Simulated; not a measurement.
**CH₆ClFGeSi: inputs that go wrong**

Aim: try 3 inputs for CH₆ClFGeSi as typed, read how each ends, and find what has to change.

Computed with an electronic-structure code, Gaussian basis. Level: the settings change from run to run.

## (1) The molecule

An earlier PBE0-D4 in a triple-zeta def2 set relaxation fixed the geometry.

11 atoms, charge 0, spin multiplicity 1.

Atoms are counted from 1 here; the program's logs count them from 0.

Bond lengths: C1–Si2 1.850 Å, C1–H6 1.093 Å, C1–H7 1.093 Å, C1–H8 1.092 Å, Si2–F3 1.600 Å, Si2–Cl4 2.056 Å, Si2–Ge5 2.379 Å, Ge5–H9 1.538 Å, Ge5–H10 1.535 Å, Ge5–H11 1.537 Å. Angles: Si2–C1–H6 110.4°, Si2–C1–H7 110.2°, Si2–C1–H8 110.5°, H6–C1–H7 108.7°, H6–C1–H8 108.6°, H7–C1–H8 108.5°, C1–Si2–F3 108.4°, C1–Si2–Cl4 109.0°, C1–Si2–Ge5 115.7°, F3–Si2–Cl4 106.7°, F3–Si2–Ge5 108.4°, Cl4–Si2–Ge5 108.3°, Si2–Ge5–H9 110.5°, Si2–Ge5–H10 110.3°, Si2–Ge5–H11 109.4°, H9–Ge5–H10 109.1°, H9–Ge5–H11 108.5°, H10–Ge5–H11 109.1°.

Coordinates:

```mol
CH6ClFGeSi
  3D, bonds by distance, orders not assigned

 11 10  0  0  0  0  0  0  0  0999 V2000
   -0.8009   -1.2605    0.9687 C   0  0
    0.5566   -0.5516   -0.0684 Si  0  0
    1.9276   -0.6633    0.7492 F   0  0
    0.7787   -1.7034   -1.7572 Cl  0  0
    0.2647    1.7111   -0.7412 Ge  0  0
   -0.9100   -0.6902    1.8945 H   0  0
   -0.5777   -2.2998    1.2219 H   0  0
   -1.7496   -1.2317    0.4282 H   0  0
    0.1493    2.6271    0.4889 H   0  0
    1.4529    2.1682   -1.5981 H   0  0
   -1.0264    1.8369   -1.5657 H   0  0
  1  2  8  0
  2  3  8  0
  2  4  8  0
  2  5  8  0
  1  6  8  0
  1  7  8  0
  1  8  8  0
  5  9  8  0
  5 10  8  0
  5 11  8  0
M  END
```

## (2) Attempt 1

Input file in.yaml:

```yaml
crystal:
  periodic: [false, false, false]
  atoms:
    - {symbol: C, position_ang: [-0.800852, -1.260505, 0.968664]}
    - {symbol: Si, position_ang: [0.556586, -0.551568, -0.068398]}
    - {symbol: F, position_ang: [1.927612, -0.663342, 0.749201]}
    - {symbol: Cl, position_ang: [0.778743, -1.703356, -1.757241]}
    - {symbol: Ge, position_ang: [0.264674, 1.711144, -0.741208]}
    - {symbol: H, position_ang: [-0.909964, -0.690192, 1.894492]}
    - {symbol: H, position_ang: [-0.577696, -2.299752, 1.221889]}
    - {symbol: H, position_ang: [-1.749552, -1.231684, 0.428197]}
    - {symbol: H, position_ang: [0.149271, 2.627118, 0.488926]}
    - {symbol: H, position_ang: [1.452909, 2.168163, -1.598141]}
    - {symbol: H, position_ang: [-1.026431, 1.836876, -1.565683]}
basis:
  gaussian: {orbitals: def2-SVP, fitting: {mean_field: cc-pVTZ-jkfit}}
magnetization: {spin_polarized: true, initial_magnetization: 0}
hamiltonian: {xc: {name: HF}}
correlation: {method: mp2, frozen_orbitals: {C: 9}}
output: {forces: true}
```

The run is started by

```sh
$ dft run in.yaml --threads 4 --pin off --events-out ev --progress --plain --max-ram 11315MiB
```

The log of the run:

```text
Functional definition: HF
  name "HF"
  cite "Fock, Z. Phys. 61, 126 (1930) doi:10.1007/BF01340294"
  parent pbe
  exchange = exact_x
  correlation = 0
Error: "frozen_orbitals" has no count for Si
```

Wall time 0.05 s (4 threads of Intel Xeon Platinum 8259CL at 2.50GHz, shared host).

What is wrong: The program refused the input. Frozen orbitals are typed for one element alone, and the program wants a count for each. Cure: leave frozen_orbitals out, or give every element a count that its core really has.

## (3) Attempt 2

Input file in.yaml:

```yaml
crystal:
  periodic: [false, false, false]
  atoms:
    - {symbol: C, position_ang: [-0.857977, -1.279944, 0.974528]}
    - {symbol: Si, position_ang: [0.610939, -0.620886, 0.044089]}
    - {symbol: F, position_ang: [1.925761, -0.660663, 0.754221]}
    - {symbol: Cl, position_ang: [0.739295, -1.782982, -1.752469]}
    - {symbol: Ge, position_ang: [0.308277, 1.664583, -0.744683]}
    - {symbol: H, position_ang: [-0.852770, -0.755058, 1.721540]}
    - {symbol: H, position_ang: [-0.552257, -2.275418, 1.296374]}
    - {symbol: H, position_ang: [-1.725211, -1.225108, 0.470426]}
    - {symbol: H, position_ang: [0.203844, 2.617120, 0.517069]}
    - {symbol: H, position_ang: [1.552461, 2.059181, -1.689963]}
    - {symbol: H, position_ang: [-0.958261, 1.964547, -1.535245]}
basis:
  gaussian: {orbitals: def2-TZVP}
magnetization: {spin_polarized: true, initial_magnetization: 2}
hamiltonian: {xc: {name: HF}}
correlation: {method: mp2, frozen_orbitals: {C: 0}}
output: {forces: true}
```

Same command.

The log of the run:

```text
Functional definition: HF
  name "HF"
  cite "Fock, Z. Phys. 61, 126 (1930) doi:10.1007/BF01340294"
  parent pbe
  exchange = exact_x
  correlation = 0
Error: "frozen_orbitals" has no count for Si
```

Run time: 0.05 s. Hardware: 4 threads of Intel Xeon Platinum 8259CL at 2.50GHz, shared host.

Diagnosis: The program refused the input. Frozen orbitals are typed for one element alone, and the program wants a count for each. It also asks for charge 0 and multiplicity 3, another species or state than the molecule above. Its coordinates are also moved off the relaxed structure (shortest distance 0.91 Å, against 1.09 Å), and have to be restored too. To mend it, leave frozen_orbitals out, or give every element a count that its core really has, and set charge and spin to those of the species named.

## (4) Attempt 3

Input file in.yaml:

```yaml
crystal:
  periodic: [false, false, false]
  atoms:
    - {symbol: C, position_ang: [-0.760416, -1.016801, 1.060481]}
    - {symbol: Si, position_ang: [0.682285, -0.435339, -0.044565]}
    - {symbol: F, position_ang: [1.789298, -0.719461, 0.872116]}
    - {symbol: Cl, position_ang: [0.577427, -1.601539, -1.779858]}
    - {symbol: Ge, position_ang: [0.231575, 1.606037, -0.728514]}
    - {symbol: H, position_ang: [-1.076592, -0.779234, 1.819804]}
    - {symbol: H, position_ang: [-0.385496, -2.136697, 1.259512]}
    - {symbol: H, position_ang: [-1.863846, -1.176058, 0.420868]}
    - {symbol: H, position_ang: [0.223086, 2.510164, 0.575493]}
    - {symbol: H, position_ang: [1.616807, 2.295638, -1.441032]}
    - {symbol: H, position_ang: [-1.163403, 1.773886, -1.565253]}
basis:
  gaussian: {orbitals: 6-31G, fitting: {mean_field: cc-pVTZ-jkfit}}
total_charge: -2
hamiltonian: {xc: {name: PBEsol}}
accuracy: high
output: {forces: true}
```

Same command.

The log of the run (excerpt; [...] marks lines left out):

```text
Functional definition: PBEsol
  name "PBEsol"
  cite "Perdew et al., Phys. Rev. Lett. 100, 136406 (2008) doi:10.1103/PhysRevLett.100.136406"
  cite "Perdew, Burke & Ernzerhof, Phys. Rev. Lett. 77, 3865 (1996) doi:10.1103/PhysRevLett.77.3865"
  parent pbesol
[...]
787 factors; integrals over basis functions are off by at most 2.6e-2 eV
[...]
mean field -80638.94795408 eV, -2963.4266782705 hartree, gradient 4.2e-8 eV, S^2 0.000000; 8 other end points of the search recorded, 0 dependent functions left out
[...]
reference -80638.94795812 eV, -2963.4266784190 hartree; 43, 43 occupied and 42, 42 virtual orbitals, 787 factors
Total energy: -80638.94795812 eV, -2963.4266784190 hartree
Atom 0 at    -0.760416    -1.016801     1.060481 Å, force     4.406323    -8.025673   -16.585049 eV/Å
Atom 1 at     0.682285    -0.435339    -0.044565 Å, force    -7.922740     4.259605    -4.022738 eV/Å
Atom 2 at     1.789298    -0.719461     0.872116 Å, force    10.667234    -3.730088     8.803511 eV/Å
Atom 3 at     0.577427    -1.601539    -1.779858 Å, force    -0.501900    -2.150107    -2.499927 eV/Å
Atom 4 at     0.231575     1.606037    -0.728514 Å, force     1.803949     2.077632    -0.447864 eV/Å
Atom 5 at    -1.076592    -0.779234     1.819804 Å, force    -5.475342     5.830219    15.477574 eV/Å
Atom 6 at    -0.385496    -2.136697     1.259512 Å, force    -0.633231     1.304004    -0.390611 eV/Å
Atom 7 at    -1.863846    -1.176058     0.420868 Å, force     1.095147     0.283298     0.461005 eV/Å
Atom 8 at     0.223086     2.510164     0.575493 Å, force    -0.331327    -0.051243    -0.357972 eV/Å
Atom 9 at     1.616807     2.295638    -1.441032 Å, force    -0.435282    -0.455236     0.394908 eV/Å
Atom 10 at    -1.163403     1.773886    -1.565253 Å, force    -2.672832     0.657591    -0.832837 eV/Å
Dipole moment:    -0.177094    -0.195484    -0.242839 e Å
```

Run time: 5.5 s. Hardware: 4 threads of Intel Xeon Platinum 8259CL at 2.50GHz, shared host.

What is wrong: It ended without an error, which proves nothing about the input. The charge is far from anything that the molecule holds. Its coordinates are also moved off the relaxed structure (shortest distance 0.86 Å, against 1.09 Å), and have to be restored too. It asks for charge -2; the species has 0. Its energy belongs to another ion. Fix: type the charge that the molecule really has.

## (5) Summary

```tsv
attempt	level	ended	cause	time
1	MP2/def2-SVP	refused	frozen orbitals are typed for one element alone, and the program wants a count for each	0.05 s
2	MP2/def2-TZVP	refused	frozen orbitals are typed for one element alone, and the program wants a count for each	0.05 s
3	PBEsol/6-31G	converged	the charge is far from anything that the molecule holds	5.5 s
```

In words: 2 refused, 1 converged. A refusal costs next to no computing time. The dangerous case is the input that converges on a wrong geometry, charge, spin, basis or grid: often only a look at the input shows it.

A small anion of this charge may not be bound in the gas phase; the finite basis can hold electrons that would leave.
